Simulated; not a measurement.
# CHBe (doublet): wave-function methods side by side at distance C1–H3 = 1.351 Å, 6-31G

Aim: climb from Hartree-Fock through coupled cluster and multireference methods for CHBe (doublet) at one geometry and basis, and see what each rung misses.

Program: an electronic-structure code, Gaussian basis. Level of theory: 6-31G, core rule «outside noble gas», up to 2 orbitals frozen. These are calculated values, not measurements.

Plan: UHF; CCSD(T) on ROHF; CCSD(T) on UHF; BCCD(T) on ROHF; CISD as a restricted active space (open shells left free, so some higher excitations enter); CCSDT(Q) on ROHF; CCSDT(Q) on UHF; CISDTQ; CCSDTQ on ROHF; CCSDTQ on UHF; CASSCF and MRCISD+Q, 3 electrons in 3 orbitals; CASSCF and NEVPT2, 3 electrons in 3 orbitals; CASSCF and MRCISD+Q, 7 electrons in 9 orbitals; CASSCF and MRCISD+Q(relaxed), 7 electrons in 9 orbitals; CASSCF and NEVPT2, 7 electrons in 9 orbitals; Full CI; Full CI in the symmetry of the determinant.

33 further runs of the same task are left out: 14 for a known fault of the program, 15 that didn't finish, 4 set aside as unsound or not needed. Runs told in other sessions of the task aren't counted.

## (1) What is computed

The geometry derives from a PBE0/def2-TZVP stationary point (not a proven minimum). One bond is set to the value named and the two fragments are kept rigid.

3 atoms, charge 0, spin multiplicity 2.

Atoms are counted from 1 here; the program's logs count them from 0.

Bond lengths: C1–Be2 1.624 Å, C1–H3 1.351 Å. Angles: Be2–C1–H3 180.0°.

In the tables R marks a restricted open-shell determinant and U an unrestricted one; 'valence' is the active space of 7 electrons in 9 orbitals; 'pair' is the active space of 3 electrons in 3 orbitals; energies count from the table's Hartree-Fock row.

## (2) UHF

in.yaml

```yaml
crystal:
  periodic: [false, false, false]
  atoms:
    - {symbol: C, position_ang: [0.000000, 0.000000, 0.091067]}
    - {symbol: Be, position_ang: [0.000000, 0.000000, -1.533133]}
    - {symbol: H, position_ang: [0.000000, 0.000000, 1.442067]}
basis:
  gaussian: {orbitals: 6-31G}
magnetization: {spin_polarized: true, initial_magnetization: 1}
hamiltonian: {xc: hf}
output: {orbitals: {seedname: orbitals}}
```

Run with:

```console
$ dft run in.yaml --threads 1 --pin off --events-out ev --progress --plain --max-ram 2393MiB
```

Standard output:

```text
Functional definition: HF
  name "HF"
  cite "Fock, Z. Phys. 61, 126 (1930) doi:10.1007/BF01340294"
  parent pbe
  exchange = exact_x
  correlation = 0
284 factors; integrals over basis functions are off by at most 2.7e-4 eV
mean field evaluation 1: about -1434.6829 eV, gradient 1.5e1 eV
mean field evaluation 2: about -1434.6830 eV, gradient 1.5e1 eV
mean field evaluation 4: about -1436.8611 eV, gradient 2.1e0 eV
mean field evaluation 8: about -1437.0284 eV, gradient 7.6e-1 eV
mean field evaluation 16: about -1439.6177 eV, gradient 3.0e0 eV
mean field evaluation 32: about -1437.6587 eV, gradient 1.4e0 eV
mean field evaluation 64: about -1437.7453 eV, gradient 5.7e-1 eV
mean field evaluation 96: about -1436.1678 eV, gradient 5.4e0 eV
mean field -1439.78733126 eV, -52.9112085011 hartree, gradient 4.4e-5 eV, S^2 1.804429; 7 other end points of the search recorded, 0 dependent functions left out
reference -1439.78733126 eV, -52.9112085011 hartree; 6, 5 occupied and 14, 15 virtual orbitals, 284 factors
Total energy: -1439.78733126 eV, -52.9112085011 hartree
```

Wall time 0.3 s (1 thread of AMD EPYC 7B13, shared host).

From the report: ⟨S²⟩ of the determinant 1.804 (pure doublet: 0.75). The determinant of HF (⟨S²⟩ 1.80) is far from a pure spin state, so its energy mixes those of several spin states; that is harmless only where they are near-degenerate.

## (3) CCSD(T) on ROHF

in.yaml: that of step 2 with these lines changed.

```diff
@@ -8,4 +8,4 @@
   gaussian: {orbitals: 6-31G}
-magnetization: {spin_polarized: true, initial_magnetization: 1}
-hamiltonian: {xc: hf}
-output: {orbitals: {seedname: orbitals}}
+magnetization: {spin_polarized: false, initial_magnetization: 1}
+correlation: {method: ccsd_t, electrons: outside_noble_gas}
+output: {forces: true}
```

Launched as before.

Standard output, cut to the lines that bear on the results:

```text
Functional definition: HF
  name "HF"
  cite "Fock, Z. Phys. 61, 126 (1930) doi:10.1007/BF01340294"
  parent pbe
[...]
284 factors; integrals over basis functions are off by at most 2.7e-4 eV
[...]
mean field -1437.73239175 eV, -52.8356908668 hartree, gradient 4.3e-6 eV, S^2 0.750000; 9 other end points of the search recorded, 0 dependent functions left out
[...]
determinant -1437.73239175 eV, -52.8356908668 hartree, with singles and doubles -1440.47462040 eV, -52.9364659111 hartree
determinant -1436.96397991 eV, -52.8074522526 hartree, with singles and doubles -1440.65054110 eV, -52.9429308774 hartree
determinant -1434.74446604 eV, -52.7258866222 hartree, with singles and doubles -1437.85062293 eV, -52.8400357826 hartree
determinant -1437.73239175 eV, -52.8356908668 hartree, with singles and doubles -1440.50548788 eV, -52.9376002698 hartree
[...]
unrestricted determinant -1439.78733126 eV, -52.9112085011 hartree, S^2 1.8044
2 core orbitals not correlated: weight in the atoms' cores, before any rotation towards them, 1.000 or more for the frozen orbitals, at most 0.000 for the correlated occupied ones
reference -1436.96397991 eV, -52.8074522526 hartree; 4, 3 occupied and 14, 15 virtual orbitals, 284 factors
second order -3.06783280 eV of doubles, -0.01750283 eV of singles
cycle   1  -3.69333533 eV  change   -8.4e-7 eV  update   2.2e-6
[...]
cycle   4  -3.69333703 eV  change    1.0e-7 eV  update   2.2e-7
perturbative correction -0.16222435 eV, -0.0059616350 hartree
[...]
Total energy: -1440.81954129 eV, -52.9491415199 hartree
Atom 0 at     0.000000     0.000000     0.091067 Å, force    -0.000000    -0.000000     1.831800 eV/Å
Atom 1 at     0.000000     0.000000    -1.533133 Å, force     0.000000    -0.000000     2.465407 eV/Å
Atom 2 at     0.000000     0.000000     1.442067 Å, force     0.000000     0.000000    -4.297207 eV/Å
Dipole moment:    -0.000000     0.000000    -0.669727 e Å
```

Wall time 1.8 s (1 thread of AMD EPYC 7B13, shared host).

From the report: correlation -3.8556 eV; T1 0.038; largest double amplitude 0.16.

## (4) CCSD(T) on UHF

in.yaml: that of step 3 with these lines changed.

```diff
@@ -8,3 +8,3 @@
   gaussian: {orbitals: 6-31G}
-magnetization: {spin_polarized: false, initial_magnetization: 1}
+magnetization: {spin_polarized: true, initial_magnetization: 1}
 correlation: {method: ccsd_t, electrons: outside_noble_gas}
```

Launched as before.

Standard output, cut to the lines that bear on the results:

```text
Functional definition: HF
  name "HF"
  cite "Fock, Z. Phys. 61, 126 (1930) doi:10.1007/BF01340294"
  parent pbe
[...]
284 factors; integrals over basis functions are off by at most 2.7e-4 eV
[...]
mean field -1439.78733126 eV, -52.9112085011 hartree, gradient 1.1e-6 eV, S^2 1.804429; 9 other end points of the search recorded, 0 dependent functions left out
determinant -1439.78733126 eV, -52.9112085011 hartree, with singles and doubles -1441.98761919 eV, -52.9920675909 hartree
determinant -1439.02298743 eV, -52.8831193834 hartree, with singles and doubles -1441.67916647 eV, -52.9807321625 hartree
determinant -1437.75802276 eV, -52.8366327892 hartree, with singles and doubles -1440.47696386 eV, -52.9365520316 hartree
determinant -1437.44563672 eV, -52.8251528138 hartree, with singles and doubles -1440.63642821 eV, -52.9424122383 hartree
[...]
reference -1439.78733126 eV, -52.9112085011 hartree; 4, 3 occupied and 14, 15 virtual orbitals, 284 factors
second order -1.62583792 eV of doubles, -0.00000000 eV of singles
cycle   1  -2.23063693 eV  change   -2.0e-7 eV  update   3.8e-6
[...]
cycle   4  -2.23063227 eV  change    1.5e-6 eV  update   7.0e-7
perturbative correction -0.08422527 eV, -0.0030952217 hartree
WARN: the results are in doubt because among natural orbitals full CI differs from the method by +0.243 eV
[...]
Total energy: -1442.10218881 eV, -52.9962779468 hartree
Atom 0 at     0.000000     0.000000     0.091067 Å, force    -0.000000    -0.000000     4.836459 eV/Å
Atom 1 at     0.000000     0.000000    -1.533133 Å, force     0.000000     0.000000    -0.601080 eV/Å
Atom 2 at     0.000000     0.000000     1.442067 Å, force    -0.000000     0.000000    -4.235379 eV/Å
Dipole moment:    -0.000000    -0.000000     0.147444 e Å
In doubt: among natural orbitals full CI differs from the method by +0.243 eV
```

Wall time 1.8 s (1 thread of AMD EPYC 7B13, shared host).

From the report: ⟨S²⟩ of the determinant 1.804 (pure doublet: 0.75); correlation -2.3149 eV; T1 0.025; largest double amplitude 0.15. The determinant of CCSD(T) (⟨S²⟩ 1.80) is far from a pure spin state, so its energy mixes those of several spin states; high orders of coupled cluster remove much of that, low ones don't. The program marks this result as in doubt; its last lines say why.

## (5) BCCD(T) on ROHF

in.yaml: that of step 4 with these lines changed.

```diff
@@ -8,4 +8,3 @@
   gaussian: {orbitals: 6-31G}
-magnetization: {spin_polarized: true, initial_magnetization: 1}
-correlation: {method: ccsd_t, electrons: outside_noble_gas}
-output: {forces: true}
+magnetization: {spin_polarized: false, initial_magnetization: 1}
+correlation: {method: bccd_t, electrons: outside_noble_gas}
```

Launched as before.

Standard output, cut to the lines that bear on the results:

```text
Functional definition: HF
  name "HF"
  cite "Fock, Z. Phys. 61, 126 (1930) doi:10.1007/BF01340294"
  parent pbe
[...]
284 factors; integrals over basis functions are off by at most 2.7e-4 eV
[...]
mean field -1437.73239175 eV, -52.8356908668 hartree, gradient 4.3e-6 eV, S^2 0.750000; 9 other end points of the search recorded, 0 dependent functions left out
[...]
determinant -1437.73239175 eV, -52.8356908668 hartree, with singles and doubles -1440.47462040 eV, -52.9364659111 hartree
determinant -1436.96397991 eV, -52.8074522526 hartree, with singles and doubles -1440.65054110 eV, -52.9429308774 hartree
determinant -1434.74446604 eV, -52.7258866222 hartree, with singles and doubles -1437.85062293 eV, -52.8400357826 hartree
determinant -1437.73239175 eV, -52.8356908668 hartree, with singles and doubles -1440.50548788 eV, -52.9376002698 hartree
determinant -1436.96397991 eV, -52.8074522526 hartree, with singles and doubles -1440.65731440 eV, -52.9431797917 hartree
unrestricted determinant -1439.78733126 eV, -52.9112085011 hartree, S^2 1.8044
2 core orbitals not correlated: weight in the atoms' cores, before any rotation towards them, 1.000 or more for the frozen orbitals, at most 0.000 for the correlated occupied ones
reference -1436.96397991 eV, -52.8074522526 hartree; 4, 3 occupied and 14, 15 virtual orbitals, 284 factors
second order -3.06783280 eV of doubles, -0.01750283 eV of singles
cycle   1  -3.66065863 eV  change    3.3e-2 eV  update   2.4e-2
[...]
cycle  14  -3.66287510 eV  change    3.4e-6 eV  update   4.0e-6
perturbative correction -0.18365426 eV, -0.0067491697 hartree
Total energy: -1440.81050927 eV, -52.9488095993 hartree
```

It took 1.4 s on 1 thread of AMD EPYC 7B13, shared host.

From the report: correlation -3.8465 eV; largest double amplitude 0.16.

## (6) CISD as a restricted active space (open shells left free, so some higher excitations enter)

in.yaml: that of step 5 with these lines changed.

```diff
@@ -9,2 +9,2 @@
 magnetization: {spin_polarized: false, initial_magnetization: 1}
-correlation: {method: bccd_t, electrons: outside_noble_gas}
+correlation: {active_space: {ras: {orbitals: [3, 1, 14], electrons: 7, max_holes: 2, max_particles: 2}, fixed_orbitals: true}}
```

Same command.

Standard output:

```text
Functional definition: HF
  name "HF"
  cite "Fock, Z. Phys. 61, 126 (1930) doi:10.1007/BF01340294"
  parent pbe
  exchange = exact_x
  correlation = 0
284 factors; integrals over basis functions are off by at most 2.7e-4 eV
mean field evaluation 1: about -1434.7480 eV, gradient 2.0e1 eV
mean field evaluation 2: about -1434.7482 eV, gradient 2.0e1 eV
mean field evaluation 4: about -1436.9488 eV, gradient 1.2e1 eV
mean field evaluation 8: about -1437.7318 eV, gradient 2.6e-1 eV
mean field evaluation 16: about -1436.9584 eV, gradient 5.6e-1 eV
mean field evaluation 32: about -1434.7452 eV, gradient 4.4e-1 eV
mean field evaluation 64: about -1436.9829 eV, gradient 1.7e-1 eV
mean field -1437.73239175 eV, -52.8356908668 hartree, gradient 4.3e-6 eV, S^2 0.750000; 8 other end points of the search recorded, 0 dependent functions left out
reference -1437.73239175 eV, -52.8356908668 hartree; 6, 5 occupied and 14, 15 virtual orbitals, 284 factors
state -1440.35337668 eV, -52.9320102866 hartree
Total energy: -1440.35337668 eV, -52.9320102866 hartree
```

It took 0.54 s on 1 thread of AMD EPYC 7B13, shared host.

From the report: 1,466 determinants.

## (7) CCSDT(Q) on ROHF

in.yaml: that of step 6 with these lines changed.

```diff
@@ -9,2 +9,2 @@
 magnetization: {spin_polarized: false, initial_magnetization: 1}
-correlation: {active_space: {ras: {orbitals: [3, 1, 14], electrons: 7, max_holes: 2, max_particles: 2}, fixed_orbitals: true}}
+correlation: {method: ccsdt_q, electrons: outside_noble_gas}
```

Same command.

Standard output, cut to the lines that bear on the results:

```text
Functional definition: HF
  name "HF"
  cite "Fock, Z. Phys. 61, 126 (1930) doi:10.1007/BF01340294"
  parent pbe
[...]
444 factors; integrals over basis functions are off by at most 1.2e-7 eV
[...]
mean field -1437.73240885 eV, -52.8356914951 hartree, gradient 4.3e-6 eV, S^2 0.750000; 9 other end points of the search recorded, 0 dependent functions left out
[...]
determinant -1437.73240885 eV, -52.8356914951 hartree, with singles and doubles -1440.47464899 eV, -52.9364669615 hartree
determinant -1436.96399494 eV, -52.8074528049 hartree, with singles and doubles -1440.65056036 eV, -52.9429315853 hartree
determinant -1434.74449046 eV, -52.7258875197 hartree, with singles and doubles -1437.85081072 eV, -52.8400426835 hartree
determinant -1437.73240885 eV, -52.8356914951 hartree, with singles and doubles -1440.50551735 eV, -52.9376013531 hartree
determinant -1436.96399494 eV, -52.8074528049 hartree, with singles and doubles -1440.65733442 eV, -52.9431805271 hartree
unrestricted determinant -1439.78735183 eV, -52.9112092568 hartree, S^2 1.8044
2 core orbitals not correlated: weight in the atoms' cores, before any rotation towards them, 1.000 or more for the frozen orbitals, at most 0.000 for the correlated occupied ones
reference -1436.96399494 eV, -52.8074528049 hartree; 4, 3 occupied and 14, 15 virtual orbitals, 444 factors
second order -3.06786036 eV of doubles, -0.01750265 eV of singles
cycle   1  -3.32344692 eV  change   -2.4e-1 eV  update   1.0e-1
[...]
cycle  26  -3.89028795 eV  change   -5.7e-7 eV  update   3.8e-7
perturbative correction -0.01473331 eV, -0.0005414391 hartree
Total energy: -1440.86901620 eV, -52.9509596892 hartree
```

It took 3.8 s on 1 thread of AMD EPYC 7B13, shared host.

From the report: correlation -3.9050 eV; T1 0.036; largest double amplitude 0.17.

## (8) CCSDT(Q) on UHF

in.yaml: that of step 7 with these lines changed.

```diff
@@ -8,3 +8,3 @@
   gaussian: {orbitals: 6-31G}
-magnetization: {spin_polarized: false, initial_magnetization: 1}
+magnetization: {spin_polarized: true, initial_magnetization: 1}
 correlation: {method: ccsdt_q, electrons: outside_noble_gas}
```

Launched as before.

Standard output, cut to the lines that bear on the results:

```text
Functional definition: HF
  name "HF"
  cite "Fock, Z. Phys. 61, 126 (1930) doi:10.1007/BF01340294"
  parent pbe
[...]
444 factors; integrals over basis functions are off by at most 1.2e-7 eV
[...]
mean field -1439.78735183 eV, -52.9112092568 hartree, gradient 1.1e-6 eV, S^2 1.804428; 9 other end points of the search recorded, 0 dependent functions left out
determinant -1439.78735183 eV, -52.9112092568 hartree, with singles and doubles -1441.98764917 eV, -52.9920686925 hartree
determinant -1439.02301129 eV, -52.8831202601 hartree, with singles and doubles -1441.67919609 eV, -52.9807332510 hartree
determinant -1437.75803991 eV, -52.8366334194 hartree, with singles and doubles -1440.47699250 eV, -52.9365530841 hartree
determinant -1437.44565489 eV, -52.8251534815 hartree, with singles and doubles -1440.63644796 eV, -52.9424129642 hartree
determinant -1439.78735183 eV, -52.9112092568 hartree, with singles and doubles -1442.01799989 eV, -52.9931840610 hartree
determinant -1439.02301129 eV, -52.8831202601 hartree, with singles and doubles -1441.85363143 eV, -52.9871436314 hartree
2 core orbitals not correlated: weight in the atoms' cores, before any rotation towards them, 1.000 or more for the frozen orbitals, at most 0.000 for the correlated occupied ones
reference -1439.78735183 eV, -52.9112092568 hartree; 4, 3 occupied and 14, 15 virtual orbitals, 444 factors
second order -1.62585695 eV of doubles, -0.00000000 eV of singles
cycle   1  -1.93829461 eV  change   -3.1e-1 eV  update   5.8e-2
[...]
perturbative correction -0.03215841 eV, -0.0011817996 hartree
the amplitudes ended above the screening CCSD energy; trying again from the screening CCSD amplitudes
[...]
cycle  26  -2.50930078 eV  change    8.5e-7 eV  update   4.0e-7
WARN: the amplitudes ended 0.155 eV above the screening CCSD of this reference; a lower solution may exist
Total energy: -1441.89563717 eV, -52.9886873140 hartree
```

It took 4.9 s on 1 thread of AMD EPYC 7B13, shared host.

From the report: ⟨S²⟩ of the determinant 1.804 (pure doublet: 0.75); correlation -2.1083 eV; T1 0.018; largest double amplitude 0.40. The determinant of CCSDT(Q) (⟨S²⟩ 1.80) is far from a pure spin state, so its energy mixes those of several spin states; high orders of coupled cluster remove much of that, low ones don't. The report marks this result as in doubt.

## (9) CISDTQ

in.yaml: that of step 8 with these lines changed.

```diff
@@ -8,3 +8,3 @@
   gaussian: {orbitals: 6-31G}
-magnetization: {spin_polarized: true, initial_magnetization: 1}
-correlation: {method: ccsdt_q, electrons: outside_noble_gas}
+magnetization: {spin_polarized: false, initial_magnetization: 1}
+correlation: {active_space: {ras: {orbitals: [3, 1, 14], electrons: 7, max_holes: 4, max_particles: 4}, fixed_orbitals: true}}
```

Same command.

Standard output:

```text
Functional definition: HF
  name "HF"
  cite "Fock, Z. Phys. 61, 126 (1930) doi:10.1007/BF01340294"
  parent pbe
  exchange = exact_x
  correlation = 0
284 factors; integrals over basis functions are off by at most 2.7e-4 eV
mean field evaluation 1: about -1434.7480 eV, gradient 2.0e1 eV
mean field evaluation 2: about -1434.7482 eV, gradient 2.0e1 eV
mean field evaluation 4: about -1436.9488 eV, gradient 1.2e1 eV
mean field evaluation 8: about -1437.7318 eV, gradient 2.6e-1 eV
mean field evaluation 16: about -1436.9584 eV, gradient 5.6e-1 eV
mean field evaluation 32: about -1434.7452 eV, gradient 4.4e-1 eV
mean field evaluation 64: about -1436.9829 eV, gradient 1.7e-1 eV
mean field -1437.73239175 eV, -52.8356908668 hartree, gradient 4.3e-6 eV, S^2 0.750000; 8 other end points of the search recorded, 0 dependent functions left out
reference -1437.73239175 eV, -52.8356908668 hartree; 6, 5 occupied and 14, 15 virtual orbitals, 284 factors
state -1441.86688641 eV, -52.9876307429 hartree
Total energy: -1441.86688641 eV, -52.9876307429 hartree
```

Run time: 3.1 s. Hardware: 1 thread of AMD EPYC 7B13, shared host.

From the report: 95,280 determinants.

## (10) CCSDTQ on ROHF

in.yaml: that of step 9 with these lines changed.

```diff
@@ -9,2 +9,2 @@
 magnetization: {spin_polarized: false, initial_magnetization: 1}
-correlation: {active_space: {ras: {orbitals: [3, 1, 14], electrons: 7, max_holes: 4, max_particles: 4}, fixed_orbitals: true}}
+correlation: {method: ccsdtq, electrons: outside_noble_gas}
```

Same command.

Standard output, cut to the lines that bear on the results:

```text
Functional definition: HF
  name "HF"
  cite "Fock, Z. Phys. 61, 126 (1930) doi:10.1007/BF01340294"
  parent pbe
[...]
444 factors; integrals over basis functions are off by at most 1.2e-7 eV
[...]
mean field -1437.73240885 eV, -52.8356914951 hartree, gradient 4.3e-6 eV, S^2 0.750000; 9 other end points of the search recorded, 0 dependent functions left out
[...]
determinant -1437.73240885 eV, -52.8356914951 hartree, with singles and doubles -1440.47464899 eV, -52.9364669615 hartree
determinant -1436.96399494 eV, -52.8074528049 hartree, with singles and doubles -1440.65056036 eV, -52.9429315853 hartree
determinant -1434.74449046 eV, -52.7258875197 hartree, with singles and doubles -1437.85081072 eV, -52.8400426835 hartree
determinant -1437.73240885 eV, -52.8356914951 hartree, with singles and doubles -1440.50551735 eV, -52.9376013531 hartree
determinant -1436.96399494 eV, -52.8074528049 hartree, with singles and doubles -1440.65733442 eV, -52.9431805271 hartree
unrestricted determinant -1439.78735183 eV, -52.9112092568 hartree, S^2 1.8044
2 core orbitals not correlated: weight in the atoms' cores, before any rotation towards them, 1.000 or more for the frozen orbitals, at most 0.000 for the correlated occupied ones
reference -1436.96399494 eV, -52.8074528049 hartree; 4, 3 occupied and 14, 15 virtual orbitals, 444 factors
second order -3.06786036 eV of doubles, -0.01750265 eV of singles
cycle   1  -3.32344692 eV  change   -2.4e-1 eV  update   1.0e-1
[...]
cycle  27  -3.90301917 eV  change   -2.4e-7 eV  update   4.3e-7
Total energy: -1440.86701411 eV, -52.9508861137 hartree
```

It took 25 s on 1 thread of AMD EPYC 7B13, shared host.

From the report: correlation -3.9030 eV; T1 0.035; largest double amplitude 0.17.

(Part 1 of 2 ends here.)
